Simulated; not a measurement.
# TiCo2: straining the crystal, equal strain of all cell vectors

A series on TiCo2: equal strain of all cell vectors, -3 to +3 %; the shape is held and the atoms relax. Wanted: energy, stress and any gap along the series.

Program: an electronic-structure code. Level of theory: DFT PBE, scalar-relativistic, plane waves, PAW. These are calculated values, not measurements.

2 further runs of the same task are left out: 2 set aside as unsound or not needed.

## 1. The system as given

It takes space group Fd-3m (No. 227, cubic). Conventional cell: a = 6.657 Å, b = 6.657 Å, c = 6.657 Å, α = 90.00°, β = 90.00°, γ = 90.00°. Ti (site symmetry -43m) has 12 Co at 2.76 Å and 4 Ti at 2.88 Å as nearest neighbours. Co (site symmetry -3m) is surrounded by 6 Co at 2.35 Å.

Structure file:

```cif
data_structure
_symmetry_space_group_name_H-M 'P 1'
_symmetry_Int_Tables_number 1
_cell_length_a 4.7075
_cell_length_b 4.7075
_cell_length_c 4.7075
_cell_angle_alpha 60.000
_cell_angle_beta 60.000
_cell_angle_gamma 60.000
_cell_volume 73.76
loop_
_atom_site_label
_atom_site_type_symbol
_atom_site_fract_x
_atom_site_fract_y
_atom_site_fract_z
_atom_site_occupancy
Ti1 Ti 0.50000 0.50000 0.50000 1
Ti2 Ti 0.75000 0.75000 0.75000 1
Co1 Co 0.12500 0.12500 0.12500 1
Co2 Co 0.62500 0.12500 0.12500 1
Co3 Co 0.12500 0.12500 0.62500 1
Co4 Co 0.12500 0.62500 0.12500 1
```

It is the result of an earlier relaxation at this level (volume 12.29 Å³/atom; gap on the mesh: none (metal), site moments up to 0.7 μB).

The unstrained cell comes from an earlier run at this level (6 atoms, E(σ→0) -25505.8015 eV, gap none (metal)).

## 2. Strain -1.0 %

File input.yaml:

```yaml
crystal:
  lattice:
    - [0.0, 3.2953882485, 3.2953882485]
    - [3.2953882485, 0.0, 3.2953882485]
    - [3.2953882485, 3.2953882485, 0.0]
  atoms:
    - { symbol: Ti, position: [0.5, 0.5, 0.5], spin: -0.29 }
    - { symbol: Ti, position: [0.75, 0.75, 0.75], spin: -0.29 }
    - { symbol: Co, position: [0.125, 0.125, 0.125], spin: 0.76 }
    - { symbol: Co, position: [0.625, 0.125, 0.125], spin: 0.76 }
    - { symbol: Co, position: [0.125, 0.125, 0.625], spin: 0.76 }
    - { symbol: Co, position: [0.125, 0.625, 0.125], spin: 0.76 }
basis:
  ecutwfc: 420
kpoints:
  mp_grid: { grid: [10, 10, 10] }
hamiltonian:
  xc: pbe
scf:
  occupations: { method: gaussian, width: 0.1 }
output:
  forces: true
  stress: true
  eigenvalues: true
  populations: true
magnetization:
  spin_polarized: true
```

Run with:

```
$ dft run input.yaml --threads 1 --pin off --max-ram 2560MiB --backend cpu --events-out ev --progress --plain --runs-dir out
```

Log, cut to the lines that bear on the results:

```text
Warning: RAYON_NUM_THREADS=1 ignored (pool sized by the plan → 1); use --threads N
[...]
Pseudopotentials: kind: paw
Pseudopotential: Ti, paw, valence charge 12, recommended cutoff 420 eV (normal), Ti.paw
Pseudopotential: Co, paw, valence charge 17, recommended cutoff 420 eV (normal), Co.paw
Functional definition: PBE
[...]
Crystal: 6 atoms, lattice volume = 71.573 Å³
Basis set: ecut = 420 eV, 1411 PW (Γ), exchange–correlation on 64×64×64 points (8 copies of the dense FFT grid, shifted against one another)
Bands: 58, of which v1, the nominal top of the filled ones, is band 46 counted from 1 (45 counted from 0)
Symmetry: 48 space group operations
Space group: Fd-3m (ITA 227), of the structure as read, at distance tolerance 4.2e-5 Å
[...]
  atom   3  Co     0.00000000    -0.00000000     0.00000000
  atom   4  Co     0.00000000     0.00000000     0.00000000
  atom   5  Co     0.00000000    -0.00000000    -0.00000000
  atom   6  Co     0.00000000     0.00000000    -0.00000000
[...]
--- Stress (GPa, compression-positive) ---
        4.726552      -0.000000       0.000000
        0.000000       4.726552       0.000000
       -0.000000      -0.000000       4.726552
  P = ⅓ Tr σ = 4.7266 GPa (47.266 kbar)
--- Band table (eV; the first three rows and the last of 94) ---
[...]
--- Löwdin populations: 6 sites ---
  site symbol       q [e]    m [muB]
     0     Ti     11.7627     0.0001
     1     Ti     11.7627     0.0001
     2     Co     16.8514    -0.0001
     3     Co     16.8514    -0.0001
     4     Co     16.8514    -0.0001
     5     Co     16.8514    -0.0001
  spilling = 0.011620 (of n_electrons = 92.000000)
```

Wall time 3 min (1 thread of Intel Xeon Platinum 8375C at 2.90GHz (Ice Lake), shared host); peak memory 0.76 GiB.

The cell is held at each strain. Atoms start from the nearest strain of the same sign that is done. Symmetry fixes all atoms here, so a single point is enough.

## 3. Strain +1.0 %

input.yaml, as its differences from that of step 2:

```diff
@@ -2,5 +2,5 @@
   lattice:
-    - [0.0, 3.2953882485, 3.2953882485]
-    - [3.2953882485, 0.0, 3.2953882485]
-    - [3.2953882485, 3.2953882485, 0.0]
+    - [0.0, 3.3619617485, 3.3619617485]
+    - [3.3619617485, 0.0, 3.3619617485]
+    - [3.3619617485, 3.3619617485, 0.0]
   atoms:
@@ -25,2 +25,6 @@
   populations: true
+  write_density: true
+  write_potential: true
+  elf: true
+  volumetric_format: npy
 magnetization:
```

Run with:

```
$ dft run input.yaml --threads 1 --pin off --max-ram 2560MiB --backend cpu --events-out ev --progress --plain --runs-dir out
```

Log:

```text
Warning: RAYON_NUM_THREADS=1 ignored (pool sized by the plan → 1); use --threads N
Engine: dft, x86_64-unknown-linux-gnu
[... 4 set-up lines as earlier in the session ...]
  parameter kappa = 0.804
  parameter beta = 0.06672455060314922
  exchange = pbe_x(kappa = kappa, mu = beta*pi^2/3)
  correlation = pbe_c(beta = beta)
Crystal: 6 atoms, lattice volume = 75.999 Å³
Basis set: ecut = 420 eV, 1459 PW (Γ), exchange–correlation on 64×64×64 points (8 copies of the dense FFT grid, shifted against one another)
Bands: 58, of which v1, the nominal top of the filled ones, is band 46 counted from 1 (45 counted from 0)
[... 2 set-up lines as earlier in the session ...]
Magnetic group: BNS 227.128 (UNI 1630), of the structure as read, at distance tolerance 4.2e-5 Å
k-points: 47 of 1000
Non-local potential: Ti, projectors of the file, l = 0: 3, l = 1: 2, l = 2: 3, l = 3: 1
Non-local potential: Co, projectors of the file, l = 0: 3, l = 1: 2, l = 2: 3, l = 3: 1
PAW form: soft (Blöchl's): semilocal exchange-correlation on the pseudo side does not see the compensation charge
PAW one-centre angular grid: Ti, 590 points (default); XC on 64 Gauss nodes
PAW one-centre angular grid: Co, 590 points (default); XC on 64 Gauss nodes
Initial density: superposition of atomic densities (chi_scale 0.1, normalization cell)
Starting moments: Σ|m| = 3.62 μB on 6 of 6 sites
Initial wavefunctions: pseudopotential atomic-orbital guess
Functional: x = pbe(κ = 0.804, μ = 0.2195149727645171), c = pbe(β = 0.06672455060314922)
SCF iter   1: F=—  HF=-25505.943621 eV  |F-HF|=—  |Δ(HF+E_count)|=         —  Δρ=9.20e-2 (↑3.04e-2 ↓9.20e-2)  dr2=6.50e0  dr2_m=1.18e0  M=3.672 μB ∫|m|=4.574 μB  β_m=0.30  ethr=3.10e-3  ⟨swp⟩=3.6  Hψ=15540  notcnv=0
Mixer restart at iter 1: flushing history
preconditioner: auto → Kerker (q_TF=auto, 2.817 Å⁻¹)  [metal: Δε(μ)=0.004 eV  Ē_g=4.556 eV  σ=0.100 eV  W_gap=0.02  n_scr=26 (ndim 8)  ℏωp=28.3 eV  f_vac=0.000  D(μ)=6.13/eV (n_scr^D=64)]
spin=Collinear: Kerker preconditioning applied to the charge; magnetization (m = ρ↑ − ρ↓) channel mixes plain (no charge-response kernel on spin).
SCF iter   2: F=—  HF=-25503.275587 eV  |F-HF|=—  |Δ(HF+E_count)|=    2.67e0  Δρ=3.38e-2 (↑3.08e-2 ↓3.38e-2)  dr2=2.92e0  dr2_m=3.68e-1  M=3.273 μB ∫|m|=4.377 μB  β_m=0.39  ethr=3.10e-3  ⟨swp⟩=2.0  Hψ=8797  notcnv=0  defer=415
SCF iter   3: F=—  HF=-25504.314366 eV  |F-HF|=—  |Δ(HF+E_count)|=    1.04e0  Δρ=2.10e-2 (↑2.10e-2 ↓1.59e-2)  dr2=1.93e0  dr2_m=5.56e-2  M=2.989 μB ∫|m|=4.235 μB  β_m=0.66  ethr=3.10e-3  ⟨swp⟩=2.0  Hψ=6271  notcnv=0  defer=416
SCF iter   4: F=—  HF=-25505.724420 eV  |F-HF|=—  |Δ(HF+E_count)|=    1.41e0  Δρ=2.19e-2 (↑9.09e-3 ↓2.19e-2)  dr2=8.90e-1  dr2_m=4.17e-2  M=2.422 μB ∫|m|=3.976 μB  β_m=0.78  ethr=2.10e-3  ⟨swp⟩=2.8  Hψ=8201  notcnv=0  defer=397
SCF iter   5: F=—  HF=-25505.761266 eV  |F-HF|=—  |Δ(HF+E_count)|=   3.68e-2  Δρ=1.01e-2 (↑6.09e-3 ↓1.01e-2)  dr2=1.18e-1  dr2_m=3.34e-3  M=2.329 μB ∫|m|=4.049 μB  β_m=0.89  ethr=9.67e-4  ⟨swp⟩=2.6  Hψ=8589  notcnv=0  defer=322
SCF iter   6: F=—  HF=-25505.787585 eV  |F-HF|=—  |Δ(HF+E_count)|=   2.63e-2  Δρ=5.92e-3 (↑1.86e-3 ↓5.92e-3)  dr2=2.79e-2  dr2_m=3.32e-3  M=2.370 μB ∫|m|=4.174 μB  β_m=0.94  ethr=1.28e-4  ⟨swp⟩=2.1  Hψ=7886  notcnv=0  defer=317
SCF iter   7: F=—  HF=-25505.787074 eV  |F-HF|=—  |Δ(HF+E_count)|=   5.11e-4  Δρ=1.61e-3 (↑1.28e-3 ↓1.61e-3)  dr2=6.78e-4  dr2_m=1.35e-3  M=2.370 μB ∫|m|=4.250 μB  β_m=0.97  ethr=3.03e-5  ⟨swp⟩=2.0  Hψ=7955  notcnv=0  defer=317
SCF iter   8: F=—  HF=-25505.787139 eV  |F-HF|=—  |Δ(HF+E_count)|=   6.47e-5  Δρ=1.51e-3 (↑1.11e-3 ↓1.51e-3)  dr2=3.02e-3  dr2_m=3.27e-5  M=2.382 μB ∫|m|=4.335 μB  β_m=0.97  ethr=7.37e-7  ⟨swp⟩=2.0  Hψ=8934  notcnv=0  defer=317
SCF iter   9: F=—  HF=-25505.787272 eV  |F-HF|=—  |Δ(HF+E_count)|=   1.34e-4  Δρ=6.50e-4 (↑9.80e-5 ↓6.50e-4)  dr2=2.30e-4  dr2_m=9.25e-5  M=2.389 μB ∫|m|=4.349 μB  β_m=0.99  ethr=7.37e-7  ⟨swp⟩=2.0  Hψ=9817  notcnv=0  defer=317
SCF iter  10: F=—  HF=-25505.787286 eV  |F-HF|=—  |Δ(HF+E_count)|=   1.37e-5  Δρ=2.31e-4 (↑4.82e-5 ↓2.31e-4)  dr2=3.50e-5  dr2_m=1.18e-5  M=2.395 μB ∫|m|=4.368 μB  β_m=0.99  ethr=2.50e-7  ⟨swp⟩=1.5  Hψ=6470  notcnv=0  defer=317
SCF iter  11: F=—  HF=-25505.787287 eV  |F-HF|=—  |Δ(HF+E_count)|=   8.13e-7  Δρ=4.93e-5 (↑1.28e-5 ↓4.93e-5)  dr2=9.65e-7  dr2_m=6.18e-7  M=2.399 μB ∫|m|=4.378 μB  β_m=1.00  ethr=3.80e-8  ⟨swp⟩=2.0  Hψ=7089  notcnv=0  defer=317
SCF iter  12: F=—  HF=-25505.787287 eV  |F-HF|=—  |Δ(HF+E_count)|=   2.32e-7  Δρ=1.07e-5 (↑5.23e-6 ↓1.07e-5)  dr2=2.15e-7  dr2_m=6.46e-9  M=2.398 μB ∫|m|=4.375 μB  β_m=1.00  ethr=1.05e-9  ⟨swp⟩=1.7  Hψ=6583  notcnv=0  defer=317
SCF iter  13: F=—  HF=-25505.787287 eV  |F-HF|=—  |Δ(HF+E_count)|=   1.46e-8  Δρ=2.81e-6 (↑1.20e-6 ↓2.81e-6)  dr2=8.16e-9  dr2_m=1.24e-9  M=2.398 μB ∫|m|=4.375 μB  β_m=1.00  ethr=2.34e-10  ⟨swp⟩=2.0  Hψ=7259  notcnv=0  defer=317
SCF iter  14: F=-25505.787287 eV  HF=-25505.787287 eV  |F-HF|=8.37e-8  |Δ(HF+E_count)|=   3.74e-9  Δρ=6.57e-6 (↑3.57e-6 ↓6.57e-6)  dr2=8.98e-8  dr2_m=1.91e-9  M=2.398 μB ∫|m|=4.375 μB  ethr=8.87e-12  ⟨swp⟩=10.9  Hψ=31095  notcnv=0
SCF 1 converged in 14 iterations: F = -25505.787287 eV  dr2 = 8.98e-8
SCF converged after 14 iterations
Magnetization: 2.3982 μB (47.1991 up, 44.8009 down)
Absolute magnetization: 4.3749 μB (∫|ρ↑−ρ↓|, with the PAW one-centre terms)
Spin contamination: 0.3434 ħ² per cell (⟨S²⟩ above its minimum at these occupations)
Per-site moments (μB) at R_I (Å): [(-0.3419430333234393, 1.1498814606779866), (-0.3419430333234396, 1.1498814606779864), (0.8423849612270083, 0.9806222045623294), (0.8423849612270078, 0.9806222045623294), (0.8423849612270085, 0.9806222045623294), (0.8423849612270081, 0.9806222045623294)]
Free energy (F): -25505.787287 eV
Harris-Foulkes:  -25505.787287 eV  (|F-HF|=8.37e-8)
Internal energy: -25505.744968 eV  (E = F + TS)
E sigma→0 (E₀):  -25505.766127 eV
Entropy (-TS):   -0.042319 eV (-7.053 meV/atom)
Fermi energy:    16.865384 eV
--- Per-component energies (eV) ---
  E_band       = -1340.653218
  E_kinetic    = 2365.461251
  E_local      = -14416.844413  (includes V_loc(G=0)·N_el)
  E_nonlocal   = 1819.645456
  E_hartree    = 6124.002705
  E_xc         = -834.260900
  E_vxc        = -1069.049825  (∫ρ·V_xc dr)
  E_paw        = -8149.754482  (= ΣΔE_a)
  E_vpaw       = -2287.902689  (= ΣTr[D̂ρ^β])
  E_aug_tail   = 0.000565  (compensation charges beyond the density's cutoff)
  E_ewald      = -12413.995151
  E_smearing   = -0.042319  (= −TS)
  E_closure    = -0.000000  (closes the sum)
  Σ components = -25505.787287   (vs F -25505.787287, Δ=0.00e0)
--- Forces (eV/Å), atoms counted from 1 ---
  atom   1  Ti    -0.00000000     0.00000000     0.00000000
  atom   2  Ti     0.00000000    -0.00000000     0.00000000
  atom   3  Co     0.00000000    -0.00000000     0.00000000
  atom   4  Co     0.00000000    -0.00000000    -0.00000000
  atom   5  Co     0.00000000    -0.00000000    -0.00000000
  atom   6  Co     0.00000000    -0.00000000     0.00000000
  max |Σ_I F_I| component: 1.73e-17 eV/Å
--- Stress (GPa, compression-positive) ---
       -4.928252      -0.000000       0.000000
        0.000000      -4.928252       0.000000
        0.000000      -0.000000      -4.928252
  P = ⅓ Tr σ = -4.9283 GPa (-49.283 kbar)
--- Band table (eV; the first three rows and the last of 94) ---
[... 4 lines left out ...]
--- Löwdin populations: 6 sites ---
  site symbol       q [e]    m [muB]
     0     Ti     11.7763    -0.4220
     1     Ti     11.7763    -0.4220
     2     Co     16.8294     0.8416
     3     Co     16.8294     0.8416
     4     Co     16.8294     0.8416
     5     Co     16.8294     0.8416
  spilling = 0.012283 (of n_electrons = 92.000000)
```

Wall time 42 s (1 thread of Intel Xeon Platinum 8375C at 2.90GHz (Ice Lake), shared host); peak memory 0.66 GiB.

Per atom:

```
atom  moment in the atom's sphere (μB)  Löwdin electrons
 Ti1                             -0.34             11.78
 Ti2                             -0.34             11.78
 Co3                              0.84             16.83
 Co4                              0.84             16.83
 Co5                              0.84             16.83
 Co6                              0.84             16.83
```

The Löwdin counts miss 1.13 of the 92 electrons, which the atomic orbitals do not span, so they are no charges.

The maps below are laid out on this run's own conventional cell (a, b, c = 6.724, 6.724, 6.724 Å).

Density in a lattice plane of the grid's cell (edges 6.72 and 6.72 Å, at 0.125 of the third edge), which holds Co.

Values in e/Å³, 12 rows by 12 columns:
```
 0.68  0.28  0.24  0.20  0.17  0.22  0.37  0.26  0.24  0.77 13.88 13.96
 0.65  0.24  0.26  0.37  0.22  0.17  0.20  0.24  0.28  0.78 13.75 13.88
 0.28  0.20  0.37  0.91  0.37  0.20  0.28  0.77  0.77  0.43  0.78  0.77
 0.20  0.17  0.22  0.37  0.26  0.24  0.65 13.91 13.73  0.77  0.28  0.24
 0.36  0.22  0.17  0.20  0.24  0.28  0.68 14.19 13.91  0.77  0.24  0.26
 0.93  0.36  0.20  0.28  0.65  0.68  0.39  0.68  0.65  0.28  0.20  0.37
 0.37  0.26  0.24  0.77 13.88 13.96  0.68  0.28  0.24  0.20  0.17  0.22
 0.20  0.24  0.28  0.78 13.75 13.88  0.65  0.24  0.26  0.37  0.22  0.17
 0.28  0.77  0.77  0.43  0.78  0.77  0.28  0.20  0.37  0.91  0.37  0.20
 0.65 13.91 13.73  0.77  0.28  0.24  0.20  0.17  0.22  0.37  0.26  0.24
 0.68 14.19 13.91  0.77  0.24  0.26  0.36  0.22  0.17  0.20  0.24  0.28
 0.39  0.68  0.65  0.28  0.20  0.37  0.93  0.36  0.20  0.28  0.65  0.68
```
Columns run along the first of these edges and rows up along the second, over one cell in 12 and 12 even steps from the bottom left corner. Atoms in the plane (fractional): Co at (0.12, 0.12), Co at (0.62, 0.62), Co at (0.38, 0.38), Co at (0.88, 0.88).

ELF in the same plane.

Ten even steps from ' ' (0.11) to '@' (0.96):
```
  ::::..::::----..      ..      ::::  ..--++--..
  ..----::........            ::::..  --%%@@%%--
  ..::::            ........::----..  --%%@@%%--
  ::::      ..      ..----::::..::::....--++--..
::--::    ..::..    ::--::..      ......      ..
----..      ..      ::::  ..--++--....::::..::::
......            ::::..  --%%@@%%--  ..----::..
        ........::----..  --%%@@%%--  ..::::    
..      ..----::::..::::  ..--++--..  ::::      
::..    ::--::        ......        ::--::    ..
..      ::::  ..--++--..  ::::..::::----..      
      ::::..  --%%@@%%--  ..----::........      
....::----..  --%%@@%%--  ..::::            ....
--::::..::::....--++--..  ::::      ..      ..--
::..      ......      ..::--::    ..::..    ::--
  ..--++--....::::..::::----..      ..      ::::
  --%%@@%%--  ..----::........            ::::..
  --%%@@%%--  ..::::            ........::----..
  ..--++--..  ::::      ..      ..----::::..::::
....        ::--::    ..::..    ::--::        ..
```
Columns run along the first of these edges and rows up along the second, over one cell in 24 and 20 even steps from the bottom left corner. Atoms in the plane (fractional): Co at (0.12, 0.12), Co at (0.62, 0.62), Co at (0.38, 0.38), Co at (0.88, 0.88).

Both are smooth fields of the valence electrons: close to the nuclei they are not physical.

Spin density (up less down) in a lattice plane of the grid's cell (edges 6.72 and 6.72 Å, at 0.125 of the third edge), which holds Co.

Ten even steps from ' ' (-0.03 e/Å³) to '@' (2.31 e/Å³):
```
                                        ..::..  
                                      ..==@@++..
                                      ..++@@++..
                                        ..::..  
                                                
                            ..::..              
                          ..++@@++..            
                          ..++@@==..            
                            ..::..              
                                                
                ..::..                          
              ..==@@++..                        
              ..++@@++..                        
                ..::..                          
                                                
    ..::..                                      
  ..++@@++..                                    
  ..++@@==..                                    
    ..::..                                      
                                                
```
Columns run along the first of these edges and rows up along the second, over one cell in 24 and 20 even steps from the bottom left corner. Atoms in the plane (fractional): Co at (0.12, 0.12), Co at (0.62, 0.62), Co at (0.38, 0.38), Co at (0.88, 0.88).

## 4. A run with other settings

input.yaml, as its differences from that of step 3:

```diff
@@ -18,13 +18,10 @@
   xc: pbe
+  hubbard: { sites: [{ species: Ti, l: f, u_eff: 30.0 }] }
 scf:
   occupations: { method: gaussian, width: 0.1 }
+  max_iter: 60
 output:
   forces: true
+  eigenvalues: true
   stress: true
-  eigenvalues: true
-  populations: true
-  write_density: true
-  write_potential: true
-  elf: true
-  volumetric_format: npy
 magnetization:
```

Run with:

```
$ dft run input.yaml --threads 1 --pin off --max-ram 2560MiB --backend cpu --events-out ev --progress --plain --runs-dir out
```

Log:

```text
Error: inconsistent input (hamiltonian.hubbard.sites[].l, hamiltonian.hubbard.sites[].shell): the file of Ti doesn't list 4f, and it can't be added: PBE doesn't bind the shell 4f of the free atom, whose level lies at +1.05 eV. Type an atom or ion with it (hamiltonian.pseudopotentials.projection_atoms), take another file or name another shell
```

Wall time 0.16 s (1 thread of Intel Xeon Platinum 8375C at 2.90GHz (Ice Lake), shared host); peak memory 0.098 GiB.

## 5. Diagnosis

Nothing was computed: the input was turned down at the start. It says: «inconsistent input (hamiltonian.hubbard.sites[].l, hamiltonian.hubbard.sites[].shell): the file of Ti doesn't list 4f, and it can't be added: PBE doesn't bind the shell 4f of the free atom, whose level lies at +1.05 eV ...»

In the input, hamiltonian.hubbard.sites is [{species: Ti, l: f, u_eff: 30.0}]. The Hubbard term names a species or shell that the system's potentials don't have.

The cure: delete hamiltonian.hubbard.sites.

## 6. The cell strained by -2.0 %

input.yaml, as its differences from that of step 3:

```diff
@@ -2,5 +2,5 @@
   lattice:
-    - [0.0, 3.3619617485, 3.3619617485]
-    - [3.3619617485, 0.0, 3.3619617485]
-    - [3.3619617485, 3.3619617485, 0.0]
+    - [0.0, 3.2621014985, 3.2621014985]
+    - [3.2621014985, 0.0, 3.2621014985]
+    - [3.2621014985, 3.2621014985, 0.0]
   atoms:
@@ -25,6 +25,2 @@
   populations: true
-  write_density: true
-  write_potential: true
-  elf: true
-  volumetric_format: npy
 magnetization:
```

Run with:

```
$ dft run input.yaml --threads 1 --pin off --max-ram 2560MiB --backend cpu --events-out ev --progress --plain --runs-dir out
```

Log, cut to the lines that bear on the results:

```text
Warning: RAYON_NUM_THREADS=1 ignored (pool sized by the plan → 1); use --threads N
[...]
[... 4 set-up lines as earlier in the session ...]
[...]
Crystal: 6 atoms, lattice volume = 69.426 Å³
Basis set: ecut = 420 eV, 1363 PW (Γ), exchange–correlation on 64×64×64 points (8 copies of the dense FFT grid, shifted against one another)
[...]
WARN: the starting moments were not kept: the SCF closed with an absolute magnetisation of 1.6e-4 μB, where they sum to 3.62 μB in size (6 sites). That is at most 0.1 of that sum. Measured as dr2_m measures the in/out step, that magnetisation stands 1.1e-8 eV from none, at or under the [...]
  atom   6  Co     0.00000000    -0.00000000    -0.00000000
[...]
--- Stress (GPa, compression-positive) ---
       12.179178       0.000000       0.000000
        0.000000      12.179178      -0.000000
       -0.000000      -0.000000      12.179178
  P = ⅓ Tr σ = 12.1792 GPa (121.792 kbar)
--- Band table (eV; the first three rows and the last of 94) ---
[...]
--- Löwdin populations: 6 sites ---
  site symbol       q [e]    m [muB]
     0     Ti     11.7749     0.0000
     1     Ti     11.7749     0.0000
     2     Co     16.8502    -0.0000
     3     Co     16.8502    -0.0000
     4     Co     16.8502    -0.0000
     5     Co     16.8502    -0.0000
  spilling = 0.011406 (of n_electrons = 92.000000)
```

It took 2.2 min on 1 thread of Intel Xeon Platinum 8375C at 2.90GHz (Ice Lake), shared host; peak memory 0.74 GiB.

(Part 1 of 3 ends here.)
